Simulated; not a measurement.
# YbSe4: one candidate of a structure search

The task: take a trial cell of YbSe4 to zero force and stress.

Program: an electronic-structure code. Level of theory: DFT PBE, scalar-relativistic, plane waves, PAW. These are calculated values, not measurements.

**1. The structure to begin with**

Symmetry: Pm-3m, No. 221, cubic system. Conventional cell: a = 5.176 Å, b = 5.176 Å, c = 5.176 Å, α = 90.00°, β = 90.00°, γ = 90.00°. Yb (site symmetry m-3m) has 6 Se at 2.59 Å as nearest neighbours. Around Se (site symmetry m-3m) lie 12 Se at 3.66 Å. Se (site symmetry 4/mmm) is surrounded by 2 Yb at 2.59 Å.

Coordinates:

```
Yb Se
1.0
     5.17599    0.00000    0.00000
     0.00000    5.17599    0.00000
     0.00000    0.00000    5.17599
Yb Se
1 4
Direct
  0.50000 0.50000 0.50000
  0.00000 0.00000 0.00000
  0.50000 0.50000 0.00000
  0.50000 0.00000 0.50000
  0.00000 0.50000 0.50000
```

The cell is invented: species swapped into a database cell of Ni4N (Pm-3m, No. 221), with Se on the Ni sites and Yb on the N sites. Lengths come from tabulated atomic sizes and are only a guess.

**2. A first look at the guess**

Contents of input.yaml:

```yaml
crystal:
  lattice:
    - [5.17598836, 0.0, 0.0]
    - [0.0, 5.17598836, 0.0]
    - [0.0, 0.0, 5.17598836]
  atoms:
    - { symbol: Yb, position: [0.5, 0.5, 0.5] }
    - { symbol: Se, position: [0.0, 0.0, 0.0] }
    - { symbol: Se, position: [0.5, 0.5, 0.0] }
    - { symbol: Se, position: [0.5, 0.0, 0.5] }
    - { symbol: Se, position: [0.0, 0.5, 0.5] }
basis:
  ecutwfc: 420
kpoints:
  mp_grid: { grid: [4, 4, 4] }
hamiltonian:
  xc: pbe
scf:
  occupations: { method: gaussian, width: 0.1 }
  lower_state_search: "off"
output:
  forces: true
  stress: true
  eigenvalues: true
```

On the command line:

```sh
dft run input.yaml --threads 1 --pin off --max-ram 2048MiB --backend cpu --events-out ev --progress --plain --runs-dir out
```

The log of the run, cut to the lines that bear on the results:

```text
Warning: RAYON_NUM_THREADS=1 ignored (pool sized by the plan → 1); use --threads N
[...]
Pseudopotentials: kind: paw
Pseudopotential: Yb, paw, valence charge 24, recommended cutoff 420 eV (normal), Yb.paw
Pseudopotential: Se, paw, valence charge 16, recommended cutoff 420 eV (normal), Se.paw
Functional definition: PBE
[...]
Crystal: 5 atoms, lattice volume = 138.669 Å³
Basis set: ecut = 420 eV, 2721 PW (Γ), exchange–correlation on 72×72×72 points (8 copies of the dense FFT grid, shifted against one another)
Bands: 53, of which v1, the nominal top of the filled ones, is band 44 counted from 1 (43 counted from 0)
Symmetry: 48 space group operations
Space group: Pm-3m (ITA 221), of the structure as read, at distance tolerance 5.2e-5 Å
[...]
SCF converged after 10 iterations
Free energy (F): -35670.418057 eV
[...]
E sigma→0 (E₀):  -35670.389658 eV
Entropy (-TS):   -0.056800 eV (-11.360 meV/atom)
Fermi energy:    7.142263 eV
[...]
--- Forces (eV/Å), atoms counted from 1 ---
  atom   1  Yb     0.00000000    -0.00000000     0.00000000
  atom   2  Se    -0.00000000     0.00000000     0.00000000
  atom   3  Se     0.00000000     0.00000000    -0.00000000
  atom   4  Se     0.00000000    -0.00000000     0.00000000
  atom   5  Se     0.00000000    -0.00000000     0.00000000
[...]
--- Stress (GPa, compression-positive) ---
        3.977032       0.000000       0.000000
        0.000000       3.977032       0.000000
        0.000000       0.000000       3.977032
  P = ⅓ Tr σ = 3.9770 GPa (39.770 kbar)
--- Band table (eV; the first three rows and the last of 10) ---
[...]
```

Wall time 5 s (1 thread of Intel Xeon Platinum 8488C (Sapphire Rapids), shared host); peak memory 0.44 GiB.

The probe gives pressure 4.0 GPa, largest force 0.00 eV/Å, gap on this mesh none (metal). The relaxation goes to the converged mesh at once.

[end of part 1 of 3]
